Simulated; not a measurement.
# MnS (F-43m): seeking the equilibrium cell, part 2 of 2

Where does the pressure of MnS (F-43m) vanish?

DFT PBE+U (U_eff = 3.9 eV on Mn 3d), scalar-relativistic, plane waves, PAW. Earlier steps stand in the parts before.

### 4 A new volume, run 3

File input.yaml:

```yaml
crystal:
  lattice:
    - [0.0, 2.8318840822, 2.8318840822]
    - [2.8318840822, 0.0, 2.8318840822]
    - [2.8318840822, 2.8318840822, 0.0]
  atoms:
    - { symbol: Mn, position: [0.0, 0.0, 0.0], spin: 4.78 }
    - { symbol: S, position: [0.25, 0.25, 0.25] }
basis:
  ecutwfc: 420
  ecutrho_ratio: 4
kpoints:
  mp_grid: { grid: [8, 8, 8] }
hamiltonian:
  xc: pbe
  hubbard:
    sites:
      - { species: Mn, l: d, u_eff: 3.9, starting_ns: start.occupation_matrices }
    ns_hold: { iters: 6 }
scf:
  occupations: { method: gaussian, width: 0.05 }
  lower_state_search: "off"
output:
  forces: true
  stress: true
  eigenvalues: true
  populations: true
  hubbard: { sites: [{ species: Mn, l: d }] }
magnetization:
  spin_polarized: true
```

The open shells start from the occupation matrices of the run at the neighbouring geometry (file start.occupation_matrices).

The run is started by

```
$ dft run input.yaml --threads 4 --pin off --max-ram 10240MiB --backend cpu --events-out ev --progress --plain --runs-dir out
```

Standard output:

```text
Warning: RAYON_NUM_THREADS=4 ignored (pool sized by the plan → 4); use --threads N
Mn: projections on atomic orbitals take those of the free atom [Ne] 3s2 3p6 3d5 4s2, of charge +0.00 (hamiltonian.pseudopotentials.projection_atoms); the dataset's partial waves leave at most 9.0e-7 of an orbital's norm unspanned inside its sphere
S: projections on atomic orbitals take those of the free atom [Ne] 3s2 3p4, of charge +0.00 (hamiltonian.pseudopotentials.projection_atoms); the dataset's partial waves leave at most 1.6e-7 of an orbital's norm unspanned inside its sphere
hamiltonian.hubbard.sites[].starting_ns: atoms 0 take their starting occupation matrices from start.occupation_matrices, whose run converged (SHA-256 )
Engine: dft, aarch64-unknown-linux-gnu
Pseudopotentials: kind: paw
Pseudopotential: Mn, paw, valence charge 15, recommended cutoff 420 eV (normal), Mn.paw
Pseudopotential: S, paw, valence charge 6, recommended cutoff 420 eV (normal), S.paw
Functional definition: PBE
  parameter kappa = 0.804
  parameter beta = 0.06672455060314922
  exchange = pbe_x(kappa = kappa, mu = beta*pi^2/3)
  correlation = pbe_c(beta = beta)
Crystal: 2 atoms, lattice volume = 45.421 Å³
Basis set: ecut = 420 eV, 893 PW (Γ), exchange–correlation on 54×54×54 points (8 copies of the dense FFT grid, shifted against one another)
Bands: 17, of which v1, the nominal top of the filled ones, is band 11 counted from 1 (10 counted from 0)
Symmetry: 24 space group operations
Space group: F-43m (ITA 216), of the structure as read, at distance tolerance 3.6e-5 Å
Magnetic group: BNS 216.74 (UNI 1576), of the structure as read, at distance tolerance 3.6e-5 Å
k-points: 29 of 512 (time reversal used)
Non-local potential: Mn, projectors of the file, l = 0: 3, l = 1: 2, l = 2: 3, l = 3: 1
Non-local potential: S, projectors of the file, l = 0: 2, l = 1: 2, l = 2: 2
PAW form: soft (Blöchl's): semilocal exchange-correlation on the pseudo side does not see the compensation charge
PAW one-centre angular grid: Mn, 590 points (default); XC on 64 Gauss nodes
PAW one-centre angular grid: S, 110 points (default); XC on 64 Gauss nodes
Initial density: superposition of atomic densities (chi_scale 0.1, normalization cell, long waves kept (reshape's long-wave potential 0.00 eV rms))
Starting moments: Σ|m| = 4.78 μB on 1 of 2 sites
Initial wavefunctions: pseudopotential atomic-orbital guess
Functional: x = pbe(κ = 0.804, μ = 0.2195149727645171), c = pbe(β = 0.06672455060314922)
SCF iter   1: F=—  HF=-4801.320840 eV  |F-HF|=—  |Δ(HF+E_count)|=         —  Δρ=4.12e-2 (↑4.12e-2 ↓3.60e-2)  dr2=2.12e0  dr2_m=6.17e-2  M=5.000 μB ∫|m|=5.000 μB  β_m=1.00  ethr=3.10e-3  ⟨swp⟩=4.7  Hψ=4702  notcnv=0
preconditioner: auto → none  [insulator: Δε(μ)=1.022 eV  Ē_g=10.487 eV  σ=0.050 eV  W_gap=1.00  n_scr=14 (ndim 8)  ℏωp=19.9 eV  f_vac=0.000  D(μ)=0.00/eV (n_scr^D=0)  ε∞_Penn≈4.6]
SCF iter   2: F=—  HF=-4801.121884 eV  |F-HF|=—  |Δ(HF+E_count)|=   1.99e-1  Δρ=1.06e-2 (↑9.69e-3 ↓1.06e-2)  dr2=1.83e-1  dr2_m=7.64e-3  M=5.000 μB ∫|m|=5.000 μB  β_m=1.00  ethr=3.10e-3  ⟨swp⟩=3.0  Hψ=2398  notcnv=0  defer=88
SCF iter   3: F=—  HF=-4801.162235 eV  |F-HF|=—  |Δ(HF+E_count)|=   4.04e-2  Δρ=5.87e-3 (↑5.87e-3 ↓5.43e-3)  dr2=4.66e-2  dr2_m=8.71e-4  M=5.000 μB ∫|m|=5.000 μB  β_m=1.00  ethr=8.69e-4  ⟨swp⟩=2.5  Hψ=1532  notcnv=0  defer=88
SCF iter   4: F=—  HF=-4801.189140 eV  |F-HF|=—  |Δ(HF+E_count)|=   2.69e-2  Δρ=2.60e-3 (↑2.60e-3 ↓2.08e-3)  dr2=5.62e-3  dr2_m=1.66e-4  M=5.000 μB ∫|m|=5.000 μB  β_m=0.30  ethr=2.22e-4  ⟨swp⟩=2.2  Hψ=1429  notcnv=0  defer=88
Mixer restart at iter 4: flushing history
spin-set hold released at iteration 4 (site moments contracting): the magnetisation degrees of freedom join the quasi-Newton model from the next iteration; the mixer history was flushed
SCF iter   5: F=—  HF=-4801.199692 eV  |F-HF|=—  |Δ(HF+E_count)|=   1.06e-2  Δρ=1.78e-3 (↑1.78e-3 ↓1.38e-3)  dr2=2.37e-3  dr2_m=1.28e-4  M=5.000 μB ∫|m|=5.000 μB  β_m=0.65  ethr=2.68e-5  ⟨swp⟩=2.0  Hψ=1244  notcnv=0  defer=88
SCF iter   6: F=—  HF=-4801.211038 eV  |F-HF|=—  |Δ(HF+E_count)|=   1.13e-2  Δρ=5.53e-4 (↑5.18e-4 ↓5.53e-4)  dr2=6.67e-4  dr2_m=4.46e-6  M=5.000 μB ∫|m|=5.000 μB  β_m=0.54  ethr=1.13e-5  ⟨swp⟩=2.0  Hψ=1755  notcnv=0  defer=88
SCF iter   7: F=—  HF=-4801.210835 eV  |F-HF|=—  |Δ(HF+E_count)|=   2.03e-4  Δρ=3.33e-4 (↑3.33e-4 ↓1.17e-4)  dr2=3.45e-5  dr2_m=1.69e-5  M=5.000 μB ∫|m|=5.000 μB  β_m=0.54  ethr=3.17e-6  ⟨swp⟩=2.2  Hψ=1419  notcnv=0  defer=88
Mixer restart at iter 7: flushing history
SCF iter   8: F=—  HF=-4801.210869 eV  |F-HF|=—  |Δ(HF+E_count)|=         —  Δρ=1.29e-4 (↑1.29e-4 ↓8.10e-5)  dr2=4.09e-6  dr2_m=3.91e-6  M=5.000 μB ∫|m|=5.000 μB  β_m=0.54  ethr=1.64e-7  ⟨swp⟩=2.1  Hψ=1367  notcnv=0  defer=88
SCF iter   9: F=—  HF=-4801.210894 eV  |F-HF|=—  |Δ(HF+E_count)|=   2.54e-5  Δρ=4.35e-5 (↑3.76e-5 ↓4.35e-5)  dr2=2.70e-7  dr2_m=5.68e-7  M=5.000 μB ∫|m|=5.000 μB  β_m=0.70  ethr=1.95e-8  ⟨swp⟩=2.0  Hψ=1361  notcnv=0  defer=88
SCF iter  10: F=—  HF=-4801.210904 eV  |F-HF|=—  |Δ(HF+E_count)|=   9.61e-6  Δρ=6.90e-5 (↑6.90e-5 ↓4.81e-5)  dr2=5.22e-6  dr2_m=2.18e-7  M=5.000 μB ∫|m|=5.000 μB  β_m=0.55  ethr=4.76e-10  ⟨swp⟩=8.1  Hψ=5272  notcnv=0
SCF iter  11: F=-4801.210902 eV  HF=-4801.210902 eV  |F-HF|=2.78e-8  |Δ(HF+E_count)|=   1.35e-6  Δρ=1.26e-5 (↑1.26e-5 ↓9.64e-6)  dr2=4.90e-9  dr2_m=5.00e-8  M=5.000 μB ∫|m|=5.000 μB  ethr=4.76e-10  ⟨swp⟩=4.1  Hψ=4613  notcnv=0
SCF 1 converged in 11 iterations: F = -4801.210902 eV  dr2 = 4.90e-9
SCF converged after 11 iterations
Magnetization: 5.0000 μB (13.0000 up, 8.0000 down)
Absolute magnetization: 5.0000 μB (∫|ρ↑−ρ↓|, with the PAW one-centre terms)
Spin contamination: 0.0138 ħ² per cell (⟨S²⟩ above its minimum at these occupations)
Per-site moments (μB) at R_I (Å): [(4.3806251669668645, 1.0116494667501665), (0.045614340942888555, 1.0116494667501665)]
Free energy (F): -4801.210902 eV
Harris-Foulkes:  -4801.210902 eV  (|F-HF|=2.78e-8)
Internal energy: -4801.210902 eV  (E = F + TS)
E sigma→0 (E₀):  -4801.210902 eV
Fermi energy:    7.330834 eV
--- Per-component energies (eV) ---
  E_band       = -376.387699
  E_kinetic    = 403.779796
  E_local      = -2823.714900  (includes V_loc(G=0)·N_el)
  E_nonlocal   = 280.526206
  E_hartree    = 1156.451627
  E_xc         = -207.735457
  E_vxc        = -228.749415  (∫ρ·V_xc dr)
  E_hubbard    = 0.517961  (on-site DFT+U / exact-exchange correction)
  E_vhub       = -9.160641  (the Hubbard potential's part of the band-sum identity)
  E_paw        = -1906.350511  (= ΣΔE_a)
  E_vpaw       = -311.968829  (= ΣTr[D̂ρ^β])
  E_aug_tail   = -0.000008  (compensation charges beyond the density's cutoff)
  E_ewald      = -1704.685616
  E_smearing   = -0.000000  (= −TS)
  E_closure    = -0.000000  (closes the sum)
  Σ components = -4801.210902   (vs F -4801.210902, Δ=0.00e0)
--- Specified on-site occupations, and those of the state reported ---
  electrons in the specified blocks: 5.2390 specified, 5.2290 found
  site 0 (l=d) ↓: largest change of an orbital's occupation 0.0034; electrons 0.2682 specified, 0.2552 found; spectral distance 0.0062
  site 0 (l=d) ↑: largest change of an orbital's occupation 0.0007; electrons 4.9709 specified, 4.9738 found; spectral distance 0.0013
--- Forces (eV/Å), atoms counted from 1 ---
  atom   1  Mn     0.00000000    -0.00000000     0.00000000
  atom   2  S     -0.00000000     0.00000000     0.00000000
  max |Σ_I F_I| component: 2.78e-17 eV/Å
--- Stress (GPa, compression-positive) ---
        2.683409      -0.000000      -0.000000
        0.000000       2.683409       0.000000
       -0.000000       0.000000       2.683409
  P = ⅓ Tr σ = 2.6834 GPa (26.834 kbar)
--- Band table (eV; the first three rows and the last of 58) ---
  k-point 0 ↑: bands = ["-75.3267", "-44.0631", "-44.0631", "-44.0631", "-6.4693", "0.7288", "0.7288", "0.7288", "1.6508", "1.6508", "6.7111", "6.7111", "6.7111", "7.9483", "12.8293", "12.8293", "12.8293"]
  k-point 1 ↑: bands = ["-75.3267", "-44.0635", "-44.0632", "-44.0632", "-6.3912", "0.7215", "0.7676", "0.7676", "1.6456", "1.6456", "5.7716", "6.5629", "6.5629", "8.7298", "12.6773", "13.0469", "13.0469"]
  k-point 2 ↑: bands = ["-75.3267", "-44.0644", "-44.0634", "-44.0634", "-6.1963", "0.7782", "0.8503", "0.8503", "1.6549", "1.6549", "4.3390", "6.2225", "6.2225", "9.5720", "12.7577", "13.3545", "13.3545"]
  k-point 28 ↓: bands = ["-70.3870", "-39.2188", "-39.2179", "-39.2172", "-5.3976", "2.9142", "3.1447", "3.8025", "8.5002", "9.2343", "9.9101", "9.9960", "10.4927", "13.1338", "14.1103", "14.6759", "15.0095"]
Occupation matrices written to <dir>
--- Löwdin populations: 2 sites ---
  site symbol       q [e]    m [muB]
     0     Mn     13.8289     4.7725
     1      S      7.0219     0.1511
  spilling = 0.007105 (of n_electrons = 21.000000)
--- Occupation matrices: 1 shell (run DFT+U table (all-electron-ortho-atomic); ε = 3.80e-3) ---
  Mn0 d_3D: site group Td (-43m)
  Mn0 d_3D up     Tr n = 4.9738  λ = 0.994 0.994 0.994 0.997 0.997  [5× z2 0.20 (T2 0.60) T2(0.60)]
  Mn0 d_3D dn     Tr n = 0.2552  λ = 0.023 0.023 0.070 0.070 0.070  [2× z2 0.50 (E 1.00) E(1.00) | 3× xz 0.33 (T2 1.00) T2(1.00)]
  specified occupation → Mn0 d_3D up: matrix, ‖Δ‖_F = 0.0013, Tr Δ = -0.0029, displaced = 0.0014, d_λ = 0.0013; orbital distance = 0.0000
  specified occupation → Mn0 d_3D dn: matrix, ‖Δ‖_F = 0.0062, Tr Δ = +0.0130, displaced = 0.0065, d_λ = 0.0062; orbital distance = 0.0000
  Tr n, λ and their labels are of the run-group-symmetrised matrices; stabiliser: 24 of 48 elements of G0×{1,Θ} (closed), max defect 2.4e-15 at τ = 8.1e-4
```

It took 2.3 s on 4 threads of Arm Neoverse V2, shared host; peak memory 0.34 GiB.

This gives: volume 22.710 Å³/atom, pressure 2.68 GPa, gap on the mesh 1.24 eV, moments in the atoms' spheres Mn 4.38 μB.

### 5 Volume adjusted, run 4

Edit input.yaml of step 4 so:

```diff
@@ -2,7 +2,7 @@
   lattice:
-    - [0.0, 2.8318840822, 2.8318840822]
-    - [2.8318840822, 0.0, 2.8318840822]
-    - [2.8318840822, 2.8318840822, 0.0]
+    - [0.0, 2.8731258386, 2.8731258386]
+    - [2.8731258386, 0.0, 2.8731258386]
+    - [2.8731258386, 2.8731258386, 0.0]
   atoms:
-    - { symbol: Mn, position: [0.0, 0.0, 0.0], spin: 4.78 }
+    - { symbol: Mn, position: [0.0, 0.0, 0.0], spin: 4.82 }
     - { symbol: S, position: [0.25, 0.25, 0.25] }
```

The open shells start from the occupation matrices of the run at the neighbouring geometry (file start.occupation_matrices).

The run is started by

```
$ dft run input.yaml --threads 4 --pin off --max-ram 10240MiB --backend cpu --events-out ev --progress --plain --runs-dir out
```

Standard output:

```text
Warning: RAYON_NUM_THREADS=4 ignored (pool sized by the plan → 4); use --threads N
Mn: projections on atomic orbitals take those of the free atom [Ne] 3s2 3p6 3d5 4s2, of charge +0.00 (hamiltonian.pseudopotentials.projection_atoms); the dataset's partial waves leave at most 9.0e-7 of an orbital's norm unspanned inside its sphere
S: projections on atomic orbitals take those of the free atom [Ne] 3s2 3p4, of charge +0.00 (hamiltonian.pseudopotentials.projection_atoms); the dataset's partial waves leave at most 1.6e-7 of an orbital's norm unspanned inside its sphere
hamiltonian.hubbard.sites[].starting_ns: atoms 0 take their starting occupation matrices from start.occupation_matrices, whose run converged (SHA-256 )
[... 9 set-up lines as earlier in the session ...]
Crystal: 2 atoms, lattice volume = 47.434 Å³
Basis set: ecut = 420 eV, 941 PW (Γ), exchange–correlation on 60×60×60 points (8 copies of the dense FFT grid, shifted against one another)
Bands: 17, of which v1, the nominal top of the filled ones, is band 11 counted from 1 (10 counted from 0)
[... 2 set-up lines as earlier in the session ...]
Magnetic group: BNS 216.74 (UNI 1576), of the structure as read, at distance tolerance 3.6e-5 Å
k-points: 29 of 512 (time reversal used)
[... 6 set-up lines as earlier in the session ...]
Starting moments: Σ|m| = 4.82 μB on 1 of 2 sites
[... 2 set-up lines as earlier in the session ...]
SCF iter   1: F=—  HF=-4801.317652 eV  |F-HF|=—  |Δ(HF+E_count)|=         —  Δρ=3.91e-2 (↑3.91e-2 ↓3.60e-2)  dr2=2.08e0  dr2_m=5.66e-2  M=5.000 μB ∫|m|=5.000 μB  β_m=1.00  ethr=3.10e-3  ⟨swp⟩=4.7  Hψ=4690  notcnv=0
preconditioner: auto → none  [insulator: Δε(μ)=1.176 eV  Ē_g=10.331 eV  σ=0.050 eV  W_gap=1.00  n_scr=14 (ndim 8)  ℏωp=19.4 eV  f_vac=0.002  D(μ)=0.00/eV (n_scr^D=0)  ε∞_Penn≈4.5]
SCF iter   2: F=—  HF=-4801.142016 eV  |F-HF|=—  |Δ(HF+E_count)|=   1.76e-1  Δρ=1.04e-2 (↑9.46e-3 ↓1.04e-2)  dr2=1.81e-1  dr2_m=7.53e-3  M=5.000 μB ∫|m|=5.000 μB  β_m=1.00  ethr=3.10e-3  ⟨swp⟩=3.0  Hψ=2399  notcnv=0  defer=88
SCF iter   3: F=—  HF=-4801.179823 eV  |F-HF|=—  |Δ(HF+E_count)|=   3.78e-2  Δρ=5.70e-3 (↑5.70e-3 ↓5.33e-3)  dr2=4.58e-2  dr2_m=9.01e-4  M=5.000 μB ∫|m|=5.000 μB  β_m=1.00  ethr=8.64e-4  ⟨swp⟩=2.4  Hψ=1529  notcnv=0  defer=88
SCF iter   4: F=—  HF=-4801.206448 eV  |F-HF|=—  |Δ(HF+E_count)|=   2.66e-2  Δρ=2.58e-3 (↑2.58e-3 ↓2.07e-3)  dr2=5.82e-3  dr2_m=1.75e-4  M=5.000 μB ∫|m|=5.000 μB  β_m=0.30  ethr=2.18e-4  ⟨swp⟩=2.3  Hψ=1453  notcnv=0  defer=88
Mixer restart at iter 4: flushing history
spin-set hold released at iteration 4 (site moments contracting): the magnetisation degrees of freedom join the quasi-Newton model from the next iteration; the mixer history was flushed
SCF iter   5: F=—  HF=-4801.216265 eV  |F-HF|=—  |Δ(HF+E_count)|=   9.82e-3  Δρ=1.76e-3 (↑1.76e-3 ↓1.38e-3)  dr2=2.49e-3  dr2_m=1.31e-4  M=5.000 μB ∫|m|=5.000 μB  β_m=0.65  ethr=2.77e-5  ⟨swp⟩=2.0  Hψ=1238  notcnv=0  defer=88
SCF iter   6: F=—  HF=-4801.226925 eV  |F-HF|=—  |Δ(HF+E_count)|=   1.07e-2  Δρ=5.21e-4 (↑4.51e-4 ↓5.21e-4)  dr2=5.97e-4  dr2_m=8.13e-6  M=5.000 μB ∫|m|=5.000 μB  β_m=0.54  ethr=1.19e-5  ⟨swp⟩=2.0  Hψ=1750  notcnv=0  defer=88
SCF iter   7: F=—  HF=-4801.226753 eV  |F-HF|=—  |Δ(HF+E_count)|=   1.72e-4  Δρ=3.28e-4 (↑3.28e-4 ↓1.20e-4)  dr2=3.35e-5  dr2_m=1.80e-5  M=5.000 μB ∫|m|=5.000 μB  β_m=0.54  ethr=2.84e-6  ⟨swp⟩=2.0  Hψ=1379  notcnv=0  defer=88
Mixer restart at iter 7: flushing history
SCF iter   8: F=—  HF=-4801.226798 eV  |F-HF|=—  |Δ(HF+E_count)|=         —  Δρ=1.41e-4 (↑1.41e-4 ↓8.75e-5)  dr2=5.22e-6  dr2_m=4.85e-6  M=5.000 μB ∫|m|=5.000 μB  β_m=0.54  ethr=1.59e-7  ⟨swp⟩=2.2  Hψ=1364  notcnv=0  defer=88
SCF iter   9: F=—  HF=-4801.226837 eV  |F-HF|=—  |Δ(HF+E_count)|=   3.92e-5  Δρ=4.62e-5 (↑3.93e-5 ↓4.62e-5)  dr2=3.43e-7  dr2_m=6.51e-7  M=5.000 μB ∫|m|=5.000 μB  β_m=0.72  ethr=2.48e-8  ⟨swp⟩=2.0  Hψ=1355  notcnv=0  defer=88
SCF iter  10: F=—  HF=-4801.226851 eV  |F-HF|=—  |Δ(HF+E_count)|=   1.43e-5  Δρ=7.74e-5 (↑7.74e-5 ↓5.57e-5)  dr2=7.33e-6  dr2_m=2.62e-7  M=5.000 μB ∫|m|=5.000 μB  β_m=0.55  ethr=4.76e-10  ⟨swp⟩=8.2  Hψ=5329  notcnv=0
SCF iter  11: F=-4801.226849 eV  HF=-4801.226849 eV  |F-HF|=3.50e-8  |Δ(HF+E_count)|=   1.98e-6  Δρ=1.49e-5 (↑1.49e-5 ↓1.10e-5)  dr2=7.99e-9  dr2_m=7.02e-8  M=5.000 μB ∫|m|=5.000 μB  ethr=4.76e-10  ⟨swp⟩=4.4  Hψ=4742  notcnv=0
SCF 1 converged in 11 iterations: F = -4801.226849 eV  dr2 = 7.99e-9
SCF converged after 11 iterations
Magnetization: 5.0000 μB (13.0000 up, 8.0000 down)
Absolute magnetization: 5.0000 μB (∫|ρ↑−ρ↓|, with the PAW one-centre terms)
Spin contamination: 0.0143 ħ² per cell (⟨S²⟩ above its minimum at these occupations)
Per-site moments (μB) at R_I (Å): [(4.420973012509696, 1.0263824853550412), (0.036075704763193155, 1.0263824853550412)]
Free energy (F): -4801.226849 eV
Harris-Foulkes:  -4801.226849 eV  (|F-HF|=3.50e-8)
Internal energy: -4801.226849 eV  (E = F + TS)
E sigma→0 (E₀):  -4801.226849 eV
Fermi energy:    6.711974 eV
--- Per-component energies (eV) ---
  E_band       = -386.087190
  E_kinetic    = 402.595943
  E_local      = -2862.249413  (includes V_loc(G=0)·N_el)
  E_nonlocal   = 280.631051
  E_hartree    = 1171.239251
  E_xc         = -207.191412
  E_vxc        = -228.013008  (∫ρ·V_xc dr)
  E_hubbard    = 0.484849  (on-site DFT+U / exact-exchange correction)
  E_vhub       = -9.203119  (the Hubbard potential's part of the band-sum identity)
  E_paw        = -1906.521091  (= ΣΔE_a)
  E_vpaw       = -312.323063  (= ΣTr[D̂ρ^β])
  E_aug_tail   = -0.000008  (compensation charges beyond the density's cutoff)
  E_ewald      = -1680.216020
  E_smearing   = -0.000000  (= −TS)
  E_closure    = -0.000000  (closes the sum)
  Σ components = -4801.226849   (vs F -4801.226849, Δ=0.00e0)
--- Specified on-site occupations, and those of the state reported ---
  electrons in the specified blocks: 5.2290 specified, 5.2168 found
  site 0 (l=d) ↓: largest change of an orbital's occupation 0.0041; electrons 0.2552 specified, 0.2397 found; spectral distance 0.0074
  site 0 (l=d) ↑: largest change of an orbital's occupation 0.0008; electrons 4.9738 specified, 4.9771 found; spectral distance 0.0015
--- Forces (eV/Å), atoms counted from 1 ---
  atom   1  Mn     0.00000000     0.00000000    -0.00000000
  atom   2  S     -0.00000000     0.00000000    -0.00000000
  max |Σ_I F_I| component: 4.63e-17 eV/Å
--- Stress (GPa, compression-positive) ---
       -0.043621      -0.000000      -0.000000
        0.000000      -0.043621       0.000000
       -0.000000       0.000000      -0.043621
  P = ⅓ Tr σ = -0.0436 GPa (-0.436 kbar)
--- Band table (eV; the first three rows and the last of 58) ---
  k-point 0 ↑: bands = ["-75.8634", "-44.5972", "-44.5972", "-44.5972", "-6.7470", "0.3184", "0.3184", "0.3184", "1.1457", "1.1457", "6.1167", "6.1167", "6.1167", "7.3049", "12.2717", "12.2717", "12.2717"]
  k-point 1 ↑: bands = ["-75.8633", "-44.5975", "-44.5972", "-44.5972", "-6.6757", "0.3190", "0.3542", "0.3542", "1.1414", "1.1414", "5.1988", "5.9789", "5.9789", "8.0818", "12.1041", "12.4780", "12.4780"]
  k-point 2 ↑: bands = ["-75.8633", "-44.5982", "-44.5974", "-44.5974", "-6.4980", "0.3926", "0.4303", "0.4303", "1.1501", "1.1501", "3.8164", "5.6624", "5.6624", "8.9235", "12.1455", "12.7740", "12.7740"]
  k-point 28 ↓: bands = ["-70.9026", "-39.7307", "-39.7301", "-39.7294", "-5.7795", "2.5537", "2.8178", "3.4265", "8.1092", "8.7914", "9.4157", "9.4919", "9.9531", "12.5168", "13.3494", "14.0094", "14.4044"]
Occupation matrices written to <dir>
--- Löwdin populations: 2 sites ---
  site symbol       q [e]    m [muB]
     0     Mn     13.8208     4.7961
     1      S      7.0319     0.1320
  spilling = 0.007014 (of n_electrons = 21.000000)
--- Occupation matrices: 1 shell (run DFT+U table (all-electron-ortho-atomic); ε = 4.50e-3) ---
  Mn0 d_3D: site group Td (-43m)
  Mn0 d_3D up     Tr n = 4.9771  λ = 0.994 0.994 0.994 0.997 0.997  [5× z2 0.20 (T2 0.60) T2(0.60)]
  Mn0 d_3D dn     Tr n = 0.2397  λ = 0.021 0.021 0.066 0.066 0.066  [2× z2 0.50 (E 1.00) E(1.00) | 3× xz 0.33 (T2 1.00) T2(1.00)]
  specified occupation → Mn0 d_3D up: matrix, ‖Δ‖_F = 0.0015, Tr Δ = -0.0033, displaced = 0.0017, d_λ = 0.0015; orbital distance = 0.0000
  specified occupation → Mn0 d_3D dn: matrix, ‖Δ‖_F = 0.0074, Tr Δ = +0.0155, displaced = 0.0077, d_λ = 0.0074; orbital distance = 0.0000
  Tr n, λ and their labels are of the run-group-symmetrised matrices; stabiliser: 24 of 48 elements of G0×{1,Θ} (closed), max defect 2.3e-15 at τ = 9.6e-4
```

Wall time 2.3 s (4 threads of Arm Neoverse V2, shared host); peak memory 0.36 GiB.

Result: volume 23.717 Å³/atom, pressure -0.04 GPa, mesh gap 1.19 eV, moments in the atoms' spheres Mn 4.42 μB.

### 6 The runs together

```
run  functional  volume (Å³/atom)  pressure (GPa)  energy from the first of its functional (meV/atom)  k mesh
  1         PBE            21.952            5.28                                                 0.0   4×4×4
  2         PBE            21.952            5.18                                                -9.5   8×8×8
  3         PBE            22.710            2.68                                               -27.9   8×8×8
  4         PBE            23.717           -0.04                                               -35.9   8×8×8
```

### 7 What came out

What follows sums up all 2 parts. Changes of volume or cell count from the first structure of part 1.

```
              quantity                                                                      value
                volume                                                             23.717 Å³/atom
              pressure                                                                  -0.04 GPa
     conventional cell  a = 5.746 Å, b = 5.746 Å, c = 5.746 Å, α = 90.00°, β = 90.00°, γ = 90.00°
       gap on the mesh                                                                    1.19 eV
moments in the spheres                                                                 Mn 4.42 μB
```

**Reading.** The volume went from 21.95 to 23.72 Å³/atom (+8.0 %), where 0.04 GPa is left. Only the order of the starting moments is followed; others weren't tried in this session. Open d and f shells can converge to several self-consistent states; these numbers belong to the ones reached here.
